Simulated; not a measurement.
**CBCl₂F₃O: a spread of methods and bases**

Aim: run CBCl₂F₃O under a spread of inputs, and see what each costs and gives.

Method: the settings change from run to run; program: unnamed code, Gaussian basis.

### Step 1. The relaxed structure

The structure was relaxed beforehand with PBE0-D4 in a triple-zeta def2 set.

8 atoms, charge 0, spin multiplicity 1.

Atoms are counted from 1 here; the program's logs count them from 0.

Bond lengths: F1–C2 1.328 Å, C2–F3 1.320 Å, C2–F4 1.328 Å, C2–O5 1.357 Å, O5–B6 1.364 Å, B6–Cl7 1.739 Å, B6–Cl8 1.738 Å. Angles: F1–C2–F3 108.5°, F1–C2–F4 108.5°, F1–C2–O5 111.7°, F3–C2–F4 108.5°, F3–C2–O5 107.9°, F4–C2–O5 111.7°, C2–O5–B6 127.0°, O5–B6–Cl7 123.5°, O5–B6–Cl8 115.9°, Cl7–B6–Cl8 120.6°.

### Step 2. LC-wPBE/cc-pVTZ-DK

Set apart from the defaults: high accuracy.

in.yaml reads:

```yaml
crystal:
  periodic: [false, false, false]
  atoms:
    - {symbol: F, position_ang: [0.887183, -1.348756, -0.832577]}
    - {symbol: C, position_ang: [1.050510, -0.111705, -0.379027]}
    - {symbol: F, position_ang: [2.282476, 0.006930, 0.081274]}
    - {symbol: F, position_ang: [0.896134, 0.731627, -1.392751]}
    - {symbol: O, position_ang: [0.196678, 0.166086, 0.638915]}
    - {symbol: B, position_ang: [-1.166446, 0.159285, 0.592553]}
    - {symbol: Cl, position_ang: [-2.075741, -0.222721, -0.839357]}
    - {symbol: Cl, position_ang: [-1.978692, 0.562155, 2.075170]}
basis:
  gaussian: {orbitals: cc-pVTZ-DK}
hamiltonian: {xc: {name: LC-wPBE}}
accuracy: high
```

Launch:

```console
$ dft run in.yaml --threads 4 --pin off --events-out ev --progress --plain --max-ram 11315MiB
```

The log of the run:

```text
Functional definition: LC-wPBE
  name "LC-wPBE"
  cite "Vydrov & Scuseria, J. Chem. Phys. 125, 234109 (2006) doi:10.1063/1.2409292"
  cite "Heyd & Scuseria, J. Chem. Phys. 120, 7274 (2004) doi:10.1063/1.1668634"
  cite "Ernzerhof & Perdew, J. Chem. Phys. 109, 3313 (1998) doi:10.1063/1.476928"
  cite "Perdew, Burke & Ernzerhof, Phys. Rev. Lett. 77, 3865 (1996) doi:10.1103/PhysRevLett.77.3865"
  parent pbe
  parameter omega = 0.4/bohr
  exchange = pbe_x_sr(omega) + exact_x_lr(omega)
  correlation = pbe_c
4307 factors; integrals over basis functions are off by at most 9.8e-9 eV
718 factors; integrals over basis functions are off by at most 1.7e-9 eV
mean field evaluation 1: about -37032.9941 eV, gradient 6.2e1 eV
mean field evaluation 2: about -37033.4241 eV, gradient 6.5e1 eV
mean field evaluation 4: about -37038.7277 eV, gradient 1.3e0 eV
mean field evaluation 8: about -37038.7347 eV, gradient 7.0e-2 eV
mean field evaluation 16: about -37038.7347 eV, gradient 5.2e-5 eV
mean field -37038.73470260 eV, -1361.1483945643 hartree, gradient 2.1e-8 eV, S^2 0.000000; 0 other end points of the search recorded, 0 dependent functions left out
reference -37038.73470260 eV, -1361.1483945644 hartree; 40, 40 occupied and 208, 208 virtual orbitals, 4307 factors
Total energy: -37038.73470260 eV, -1361.1483945644 hartree
Relativity: scalar
```

Wall time 18 s (4 threads of Arm Neoverse V1, shared host); peak memory 1.9 GiB.

### Step 3. wB97X/def2-TZVP

Set apart from the defaults: the search for lower states set to full.

in.yaml: that of step 2 with these lines changed.

```diff
@@ -12,4 +12,4 @@
 basis:
-  gaussian: {orbitals: cc-pVTZ-DK}
-hamiltonian: {xc: {name: LC-wPBE}}
-accuracy: high
+  gaussian: {orbitals: def2-TZVP}
+hamiltonian: {xc: {name: wB97X}}
+scf: {lower_state_search: full}
```

Same command.

The log of the run (excerpt; [...] marks lines left out):

```text
Functional definition: wB97X
  name "wB97X"
  cite "Chai & Head-Gordon, J. Chem. Phys. 128, 084106 (2008) doi:10.1063/1.2834918"
  cite "Becke, J. Chem. Phys. 107, 8554 (1997) doi:10.1063/1.475007"
[...]
  # The coefficients of nought are those of the uniform gas.
[...]
      + exact_x_lr(omega)
[...]
      + integral(e_c_pw_opposite_spin*poly(b97_u_opposite, 1, cos1, cos2, cos3, cos4))
1494 factors; their error is unknown
272 factors; integrals over basis functions are off by at most 2.7e-5 eV
[...]
mean field -36963.28109928 eV, -1358.3755257869 hartree, gradient 8.2e-5 eV, S^2 0.000000; 0 other end points of the search recorded, 0 dependent functions left out
reference -36963.28107228 eV, -1358.3755247946 hartree; 40, 40 occupied and 220, 220 virtual orbitals, 1494 factors
Total energy: -36963.28107228 eV, -1358.3755247946 hartree
```

It took 11 s on 4 threads of Arm Neoverse V1, shared host; peak memory 0.77 GiB.

### Step 4. B2GP-PLYP/def2-TZVPD

This run has atoms shaken by 0.03 Å, density fitting with cc-pVTZ-jkfit.

in.yaml reads:

```yaml
crystal:
  periodic: [false, false, false]
  atoms:
    - {symbol: F, position_ang: [0.877385, -1.363191, -0.824110]}
    - {symbol: C, position_ang: [1.019609, -0.131279, -0.458391]}
    - {symbol: F, position_ang: [2.260511, -0.017549, 0.046195]}
    - {symbol: F, position_ang: [0.848771, 0.733680, -1.402120]}
    - {symbol: O, position_ang: [0.218793, 0.166158, 0.662430]}
    - {symbol: B, position_ang: [-1.178647, 0.150017, 0.534387]}
    - {symbol: Cl, position_ang: [-2.036124, -0.210613, -0.863423]}
    - {symbol: Cl, position_ang: [-1.979101, 0.593048, 2.035404]}
basis:
  gaussian: {orbitals: def2-TZVPD, fitting: {mean_field: cc-pVTZ-jkfit}}
hamiltonian: {xc: {name: B2GP-PLYP}}
output: {forces: true}
```

Launched as before.

The log of the run (excerpt; [...] marks lines left out):

```text
Functional definition: B2GP-PLYP
  name "B2GP-PLYP"
  cite "Karton, Tarnopolsky, Lamère, Schatz & Martin, J. Phys. Chem. A 112, 12868 (2008) doi:10.1021/jp801805p"
  cite "Becke, Phys. Rev. A 38, 3098 (1988) doi:10.1103/PhysRevA.38.3098"
  cite "Lee, Yang & Parr, Phys. Rev. B 37, 785 (1988) doi:10.1103/PhysRevB.37.785"
[...]
716 factors; integrals over basis functions are off by at most 8.3e-1 eV
[...]
mean field -36929.56280736 eV, -1357.1364014136 hartree, gradient 3.3e-6 eV, S^2 0.000000; 0 other end points of the search recorded, 0 dependent functions left out
16 core orbitals not correlated: weight in the atoms' cores, before any rotation towards them, 1.000 or more for the frozen orbitals, at most 0.000 for the correlated occupied ones
reference -36929.56296070 eV, -1357.1364070489 hartree; 24, 24 occupied and 286, 286 virtual orbitals, 716 factors
second order -49.57529004 eV of doubles, -0.00000000 eV of singles
[...]
Total energy: -36947.41006511 eV, -1357.7922760389 hartree
Atom 0 at     0.877385    -1.363191    -0.824110 Å, force    -0.481141    -0.931345    -1.101996 eV/Å
Atom 1 at     1.019609    -0.131279    -0.458391 Å, force     0.909439     0.736093     4.101853 eV/Å
Atom 2 at     2.260511    -0.017549     0.046195 Å, force     0.113471     0.162223    -0.728542 eV/Å
Atom 3 at     0.848771     0.733680    -1.402120 Å, force    -0.111895     0.256941    -1.193549 eV/Å
Atom 4 at     0.218793     0.166158     0.662430 Å, force    -1.357451    -0.402422    -1.708522 eV/Å
Atom 5 at    -1.178647     0.150017     0.534387 Å, force     1.783285     0.646593     2.141852 eV/Å
Atom 6 at    -2.036124    -0.210613    -0.863423 Å, force    -0.782515    -0.374923    -1.304373 eV/Å
Atom 7 at    -1.979101     0.593048     2.035404 Å, force    -0.073193    -0.093161    -0.206723 eV/Å
Dipole moment:    -0.157622    -0.044675    -0.204087 e Å
```

Wall time 27 s (4 threads of Arm Neoverse V1, shared host); peak memory 0.9 GiB.

Largest force 4.265 eV/Å, dipole 1.26 D.

### Step 5. revPBE0/6-31G

Options: charge -1, multiplicity 2, restricted open-shell orbitals, atoms shaken by 0.15 Å, D3(BJ) dispersion.

in.yaml reads:

```yaml
crystal:
  periodic: [false, false, false]
  atoms:
    - {symbol: F, position_ang: [0.729461, -1.010414, -0.643398]}
    - {symbol: C, position_ang: [1.198258, -0.111706, 0.031816]}
    - {symbol: F, position_ang: [2.117333, 0.315504, 0.032675]}
    - {symbol: F, position_ang: [0.864254, 0.701391, -1.549010]}
    - {symbol: O, position_ang: [0.260288, 0.109805, 0.749329]}
    - {symbol: B, position_ang: [-1.361853, -0.016004, 0.783073]}
    - {symbol: Cl, position_ang: [-2.031421, -0.101429, -0.889474]}
    - {symbol: Cl, position_ang: [-1.855192, 0.510820, 2.161931]}
basis:
  gaussian: {orbitals: 6-31G}
total_charge: -1
magnetization: {spin_polarized: false, initial_magnetization: 1}
hamiltonian: {xc: {name: revPBE0}, dispersion: d3bj}
```

Launched as before.

The log of the run (excerpt; [...] marks lines left out):

```text
Functional definition: revPBE0
  name "revPBE0"
  cite "Zhang & Yang, Phys. Rev. Lett. 80, 890 (1998) doi:10.1103/PhysRevLett.80.890"
  cite "Adamo & Barone, J. Chem. Phys. 110, 6158 (1999) doi:10.1063/1.478522"
  cite "Perdew, Burke & Ernzerhof, Phys. Rev. Lett. 77, 3865 (1996) doi:10.1103/PhysRevLett.77.3865"
[...]
837 factors; integrals over basis functions are off by at most 2.1e-4 eV
[...]
mean field -36933.14921375 eV, -1357.2681994178 hartree, gradient 3.1e-5 eV, S^2 0.750000; 0 other end points of the search recorded, 0 dependent functions left out
reference -36933.14923552 eV, -1357.2682002178 hartree; 41, 40 occupied and 39, 40 virtual orbitals, 837 factors
Total energy: -36933.58922124 eV, -1357.2843693946 hartree
```

Wall time 2.9 s (4 threads of Arm Neoverse V1, shared host).

### Step 6. wB97M-V/pcseg-2

Options: unrestricted orbitals, a grid of angular degree 11, relativity set to none.

in.yaml reads:

```yaml
crystal:
  periodic: [false, false, false]
  atoms:
    - {symbol: F, position_ang: [0.887183, -1.348756, -0.832577]}
    - {symbol: C, position_ang: [1.050510, -0.111705, -0.379027]}
    - {symbol: F, position_ang: [2.282476, 0.006930, 0.081274]}
    - {symbol: F, position_ang: [0.896134, 0.731627, -1.392751]}
    - {symbol: O, position_ang: [0.196678, 0.166086, 0.638915]}
    - {symbol: B, position_ang: [-1.166446, 0.159285, 0.592553]}
    - {symbol: Cl, position_ang: [-2.075741, -0.222721, -0.839357]}
    - {symbol: Cl, position_ang: [-1.978692, 0.562155, 2.075170]}
basis:
  gaussian: {orbitals: pcseg-2, final_grid: {core_spheres: 5, valence_spheres: 4, degree: 11}}
magnetization: {spin_polarized: true, initial_magnetization: 0}
hamiltonian: {xc: {name: wB97M-V}, pseudopotentials: {relativity: none}}
```

Launched as before.

The log of the run (excerpt; [...] marks lines left out):

```text
Functional definition: wB97M-V
  name "wB97M-V"
  cite "Mardirossian & Head-Gordon, J. Chem. Phys. 144, 214110 (2016) doi:10.1063/1.4952647"
  cite "Becke, J. Chem. Phys. 107, 8554 (1997) doi:10.1063/1.475007"
  cite "Vydrov & Van Voorhis, J. Chem. Phys. 133, 244103 (2010) doi:10.1063/1.3521275"
  # Of w^i u^j: cxij and so on, Table III.
[...]
  gx(w, u) = 1 - cx + cx01*u + cx10*w
  gss(w, u) = css00 + css04*u^4 + css10*w + css20*w^2 + css43*w^4*u^3
  gos(w, u) = cos00 + cos10*w + (cos20 + cos21*u)*w^2 + (cos60 + cos61*u)*w^6
[...]
      + integral(e_c_pw_mod_opposite_spin*gos(b97_w_opposite, b97_u_opposite)) + vv10(b, c)
1497 factors; their error is unknown
255 factors; integrals over basis functions are off by at most 4.2e-5 eV
[...]
mean field -36962.02060074 eV, -1358.3292033196 hartree, gradient 8.3e-5 eV, S^2 0.000000; 0 other end points of the search recorded, 0 dependent functions left out
reference -36962.02064876 eV, -1358.3292050844 hartree; 40, 40 occupied and 208, 208 virtual orbitals, 1497 factors
Total energy: -36962.02064876 eV, -1358.3292050844 hartree
```

It took 12 s on 4 threads of Arm Neoverse V1, shared host; peak memory 1.2 GiB.

⟨S²⟩ 0.000.

### Step 7. B97M-V/def2-TZVPD

Set apart from the defaults: atoms shaken by 0.03 Å, high accuracy.

in.yaml reads:

```yaml
crystal:
  periodic: [false, false, false]
  atoms:
    - {symbol: F, position_ang: [0.908829, -1.392838, -0.823054]}
    - {symbol: C, position_ang: [1.107382, -0.112919, -0.427965]}
    - {symbol: F, position_ang: [2.345100, 0.030940, 0.081624]}
    - {symbol: F, position_ang: [0.857215, 0.747693, -1.358202]}
    - {symbol: O, position_ang: [0.194203, 0.141058, 0.602815]}
    - {symbol: B, position_ang: [-1.166599, 0.128350, 0.631067]}
    - {symbol: Cl, position_ang: [-2.061002, -0.224687, -0.864676]}
    - {symbol: Cl, position_ang: [-1.989593, 0.517252, 2.063145]}
basis:
  gaussian: {orbitals: def2-TZVPD}
hamiltonian: {xc: {name: B97M-V}}
accuracy: high
output: {forces: true}
```

The command is unchanged.

The log of the run (excerpt; [...] marks lines left out):

```text
Functional definition: B97M-V
  name "B97M-V"
  cite "Mardirossian & Head-Gordon, J. Chem. Phys. 142, 074111 (2015) doi:10.1063/1.4907719"
  cite "Becke, J. Chem. Phys. 107, 8554 (1997) doi:10.1063/1.475007"
  cite "Vydrov & Van Voorhis, J. Chem. Phys. 133, 244103 (2010) doi:10.1063/1.3521275"
  # Of w^i u^j: cxij and so on, Table III.
[...]
  gx(w, u) = cx00 + cx01*u + cx02*u^2 + (cx10 + cx11*u)*w
  gss(w, u) = css00 + css02*u^2 + css10*w + (css32*w^3 + css42*w^4)*u^2
  gos(w, u) = cos00 + cos01*u + cos03*u^3 + cos10*w + cos32*w^3*u^2
[...]
      + integral(e_c_pw_mod_opposite_spin*gos(b97_w_opposite, b97_u_opposite)) + vv10(b, c)
5149 factors; integrals over basis functions are off by at most 7.4e-9 eV
[...]
mean field -36956.24632050 eV, -1358.1170024350 hartree, gradient 7.5e-8 eV, S^2 0.000000; 0 other end points of the search recorded, 0 dependent functions left out
[...]
reference -36956.24633110 eV, -1358.1170028243 hartree; 40, 40 occupied and 286, 286 virtual orbitals, 5149 factors
Total energy: -36956.24633110 eV, -1358.1170028243 hartree
Atom 0 at     0.908829    -1.392838    -0.823054 Å, force     0.833011     1.279976    -0.237143 eV/Å
Atom 1 at     1.107382    -0.112919    -0.427965 Å, force    -1.674228    -0.949389     2.553419 eV/Å
Atom 2 at     2.345100     0.030940     0.081624 Å, force    -1.329712    -0.228320    -0.941170 eV/Å
Atom 3 at     0.857215     0.747693    -1.358202 Å, force     0.800372     0.123098    -1.291841 eV/Å
Atom 4 at     0.194203     0.141058     0.602815 Å, force     0.901905    -0.116051     0.580164 eV/Å
Atom 5 at    -1.166599     0.128350     0.631067 Å, force     0.638937    -0.305781    -1.944352 eV/Å
Atom 6 at    -2.061002    -0.224687    -0.864676 Å, force     0.114999     0.047767     0.501719 eV/Å
Atom 7 at    -1.989593     0.517252     2.063145 Å, force    -0.285284     0.148699     0.779204 eV/Å
Dipole moment:     0.012006     0.048429     0.018523 e Å
```

Wall time 1.9 min (4 threads of Arm Neoverse V1, shared host); peak memory 3.5 GiB.

Largest force 3.198 eV/Å, dipole 0.26 D.

### Step 8. PBE-QIDH/6-31G*

Set apart from the defaults: charge +1, multiplicity 2, relativity set to scalar.

in.yaml reads:

```yaml
crystal:
  periodic: [false, false, false]
  atoms:
    - {symbol: F, position_ang: [0.887183, -1.348756, -0.832577]}
    - {symbol: C, position_ang: [1.050510, -0.111705, -0.379027]}
    - {symbol: F, position_ang: [2.282476, 0.006930, 0.081274]}
    - {symbol: F, position_ang: [0.896134, 0.731627, -1.392751]}
    - {symbol: O, position_ang: [0.196678, 0.166086, 0.638915]}
    - {symbol: B, position_ang: [-1.166446, 0.159285, 0.592553]}
    - {symbol: Cl, position_ang: [-2.075741, -0.222721, -0.839357]}
    - {symbol: Cl, position_ang: [-1.978692, 0.562155, 2.075170]}
basis:
  gaussian: {orbitals: "6-31G*"}
total_charge: 1
magnetization: {spin_polarized: true, initial_magnetization: 1}
hamiltonian: {xc: {name: PBE-QIDH}, pseudopotentials: {relativity: scalar}}
```

Launched as before.

The log of the run (excerpt; [...] marks lines left out):

```text
Functional definition: PBE-QIDH
  name "PBE-QIDH"
  cite "Brémond, Sancho-García, Pérez-Jiménez & Adamo, J. Chem. Phys. 141, 031101 (2014) doi:10.1063/1.4890314"
  cite "Perdew, Burke & Ernzerhof, Phys. Rev. Lett. 77, 3865 (1996) doi:10.1103/PhysRevLett.77.3865"
[...]
1119 factors; integrals over basis functions are off by at most 9.4e-4 eV
[...]
mean field -36981.29022106 eV, -1359.0373488053 hartree, gradient 2.0e-6 eV, S^2 0.760221; 4 other end points of the search recorded, 0 dependent functions left out
16 core orbitals not correlated: weight in the atoms' cores, before any rotation towards them, 1.000 or more for the frozen orbitals, at most 0.000 for the correlated occupied ones
reference -36981.29022775 eV, -1359.0373490508 hartree; 24, 23 occupied and 88, 89 virtual orbitals, 1119 factors
second order -35.01155101 eV of doubles, -0.00000000 eV of singles
Total energy: -36992.96074475 eV, -1359.4662326402 hartree
Relativity: scalar
```

Wall time 12 s (4 threads of Arm Neoverse V1, shared host).

⟨S²⟩ 0.760.

### Step 9. r2SCANh/STO-3G

Set apart from the defaults: atoms shaken by 0.15 Å.

in.yaml reads:

```yaml
crystal:
  periodic: [false, false, false]
  atoms:
    - {symbol: F, position_ang: [0.921080, -1.418396, -0.956317]}
    - {symbol: C, position_ang: [0.994599, -0.301038, -0.519469]}
    - {symbol: F, position_ang: [2.149826, 0.034033, 0.206515]}
    - {symbol: F, position_ang: [0.618082, 0.500762, -1.392398]}
    - {symbol: O, position_ang: [0.271222, 0.329470, 0.711182]}
    - {symbol: B, position_ang: [-1.275108, 0.347449, 0.676590]}
    - {symbol: Cl, position_ang: [-2.054167, -0.117294, -0.945865]}
    - {symbol: Cl, position_ang: [-2.047364, 0.711994, 2.175423]}
basis:
  gaussian: {orbitals: STO-3G}
hamiltonian: {xc: {name: r2SCANh}}
output: {forces: true}
```

Same command.

The log of the run (excerpt; [...] marks lines left out):

```text
Functional definition: r2SCANh
  name "r2SCANh"
  cite "Bursch, Neugebauer, Ehlert & Grimme, J. Chem. Phys. 156, 134105 (2022) doi:10.1063/5.0086040"
  cite "Furness, Kaplan, Ning, Perdew & Sun, J. Phys. Chem. Lett. 11, 8208 (2020) doi:10.1021/acs.jpclett.0c02405"
  cite "Furness, Kaplan, Ning, Perdew & Sun, J. Phys. Chem. Lett. 11, 9248 (2020) doi:10.1021/acs.jpclett.0c03077"
  parent r2scan
[...]
637 factors; integrals over basis functions are off by at most 4.3e-5 eV
[...]
mean field -36512.89930477 eV, -1341.8243001183 hartree, gradient 3.8e-5 eV, S^2 0.000000; 0 other end points of the search recorded, 0 dependent functions left out
[...]
reference -36512.89930788 eV, -1341.8243002327 hartree; 40, 40 occupied and 8, 8 virtual orbitals, 637 factors
Total energy: -36512.89930788 eV, -1341.8243002327 hartree
Atom 0 at     0.921080    -1.418396    -0.956317 Å, force    -0.625598   -13.233092    -3.043959 eV/Å
Atom 1 at     0.994599    -0.301038    -0.519469 Å, force     2.350305     8.838554    11.409921 eV/Å
Atom 2 at     2.149826     0.034033     0.206515 Å, force     2.847953    -1.033192    -1.642636 eV/Å
Atom 3 at     0.618082     0.500762    -1.392398 Å, force    -1.582723     7.106584    -8.059765 eV/Å
Atom 4 at     0.271222     0.329470     0.711182 Å, force    -8.349891    -1.351516     1.263952 eV/Å
Atom 5 at    -1.275108     0.347449     0.676590 Å, force     6.372020    -1.088050    -2.389356 eV/Å
Atom 6 at    -2.054167    -0.117294    -0.945865 Å, force    -0.009450     0.349952     1.579091 eV/Å
Atom 7 at    -2.047364     0.711994     2.175423 Å, force    -1.002616     0.410759     0.882753 eV/Å
Dipole moment:     0.413759    -0.193734    -0.233467 e Å
```

It took 1.8 s on 4 threads of Arm Neoverse V1, shared host.

Largest force 14.623 eV/Å, dipole 2.46 D.

### Step 10. B97M-V/cc-pVTZ

This run has unrestricted orbitals, atoms shaken by 0.15 Å, the search for lower states set to full.

in.yaml reads:

```yaml
crystal:
  periodic: [false, false, false]
  atoms:
    - {symbol: F, position_ang: [0.905364, -1.319748, -0.972717]}
    - {symbol: C, position_ang: [1.101157, -0.222668, -0.338228]}
    - {symbol: F, position_ang: [2.174673, 0.053109, -0.044247]}
    - {symbol: F, position_ang: [1.125264, 0.696355, -1.382189]}
    - {symbol: O, position_ang: [0.651310, -0.119511, 0.730047]}
    - {symbol: B, position_ang: [-1.235332, 0.107815, 0.637655]}
    - {symbol: Cl, position_ang: [-1.902199, -0.024505, -0.705563]}
    - {symbol: Cl, position_ang: [-1.817046, 0.383740, 1.967659]}
basis:
  gaussian: {orbitals: cc-pVTZ}
magnetization: {spin_polarized: true, initial_magnetization: 0}
hamiltonian: {xc: {name: B97M-V}}
scf: {lower_state_search: full}
output: {forces: true}
```

Launched as before.

The log of the run (excerpt; [...] marks lines left out):

```text
Functional definition: B97M-V
  name "B97M-V"
  cite "Mardirossian & Head-Gordon, J. Chem. Phys. 142, 074111 (2015) doi:10.1063/1.4907719"
  cite "Becke, J. Chem. Phys. 107, 8554 (1997) doi:10.1063/1.475007"
  cite "Vydrov & Van Voorhis, J. Chem. Phys. 133, 244103 (2010) doi:10.1063/1.3521275"
  # Of w^i u^j: cxij and so on, Table III.
[...]
  gx(w, u) = cx00 + cx01*u + cx02*u^2 + (cx10 + cx11*u)*w
  gss(w, u) = css00 + css02*u^2 + css10*w + (css32*w^3 + css42*w^4)*u^2
  gos(w, u) = cos00 + cos01*u + cos03*u^3 + cos10*w + cos32*w^3*u^2
[...]
      + integral(e_c_pw_mod_opposite_spin*gos(b97_w_opposite, b97_u_opposite)) + vv10(b, c)
1527 factors; their error is unknown
[...]
mean field -36948.13836247 eV, -1357.8190404730 hartree, gradient 1.8e-5 eV, S^2 0.000000; 0 other end points of the search recorded, 0 dependent functions left out
[...]
reference -36948.13840493 eV, -1357.8190420335 hartree; 40, 40 occupied and 208, 208 virtual orbitals, 1527 factors
Total energy: -36948.13840493 eV, -1357.8190420335 hartree
Atom 0 at     0.905364    -1.319748    -0.972717 Å, force    -0.692409    -3.561860    -1.570953 eV/Å
Atom 1 at     1.101157    -0.222668    -0.338228 Å, force    -2.570465     0.043232    -9.406752 eV/Å
Atom 2 at     2.174673     0.053109    -0.044247 Å, force    21.278765     0.344802     2.527671 eV/Å
Atom 3 at     1.125264     0.696355    -1.382189 Å, force    -4.663992     2.269545    -2.941314 eV/Å
Atom 4 at     0.651310    -0.119511     0.730047 Å, force   -16.417524     1.448484    10.908492 eV/Å
Atom 5 at    -1.235332     0.107815     0.637655 Å, force    10.406503    -1.858462    -1.454622 eV/Å
Atom 6 at    -1.902199    -0.024505    -0.705563 Å, force    -3.468685    -0.868409    -8.673391 eV/Å
Atom 7 at    -1.817046     0.383740     1.967659 Å, force    -3.872194     2.182668    10.610871 eV/Å
Dipole moment:    -0.944006     0.018258     0.377084 e Å
```

Run time: 23 s. Hardware: 4 threads of Arm Neoverse V1, shared host; peak memory 0.65 GiB.

Largest force 21.431 eV/Å, dipole 4.88 D, ⟨S²⟩ 0.000.

### Step 11. The runs in one table

```tsv
level	charge	multiplicity	geometry	functions	energy (eV)	time
LC-wPBE/cc-pVTZ-DK	0	1	relaxed	248	-37038.735	18 s
wB97X/def2-TZVP	0	1	relaxed	260	-36963.281	11 s
B2GP-PLYP/def2-TZVPD	0	1	shaken	326	-36947.410	27 s
revPBE0/6-31G	-1	2	shaken	80	-36933.589	2.9 s
wB97M-V/pcseg-2	0	1	relaxed	248	-36962.021	12 s
B97M-V/def2-TZVPD	0	1	shaken	326	-36956.246	1.9 min
PBE-QIDH/6-31G*	1	2	relaxed	128	-36992.961	12 s
r2SCANh/STO-3G	0	1	shaken	48	-36512.899	1.8 s
B97M-V/cc-pVTZ	0	1	shaken	248	-36948.138	23 s
```

### Step 12. Summary of results

| quantity | value |
| --- | --- |
| runs | 9 |
| quickest | r2SCANh/STO-3G, 1.8 s |
| slowest | B97M-V/def2-TZVPD, 1.9 min |
| spread of total energies, same state and geometry | 76.7 eV |

**Reading.** B97M-V/def2-TZVPD took 63 times as long as r2SCANh/STO-3G. The jobs differ in tasks and options as well as level. The totals spread over 77 eV; they can't be compared across methods or bases. Some of these runs are scalar-relativistic and others not, which shifts the totals of all-electron atoms past neon by several eV an atom and more; core potentials, where a basis has them, take the core out of the total altogether.
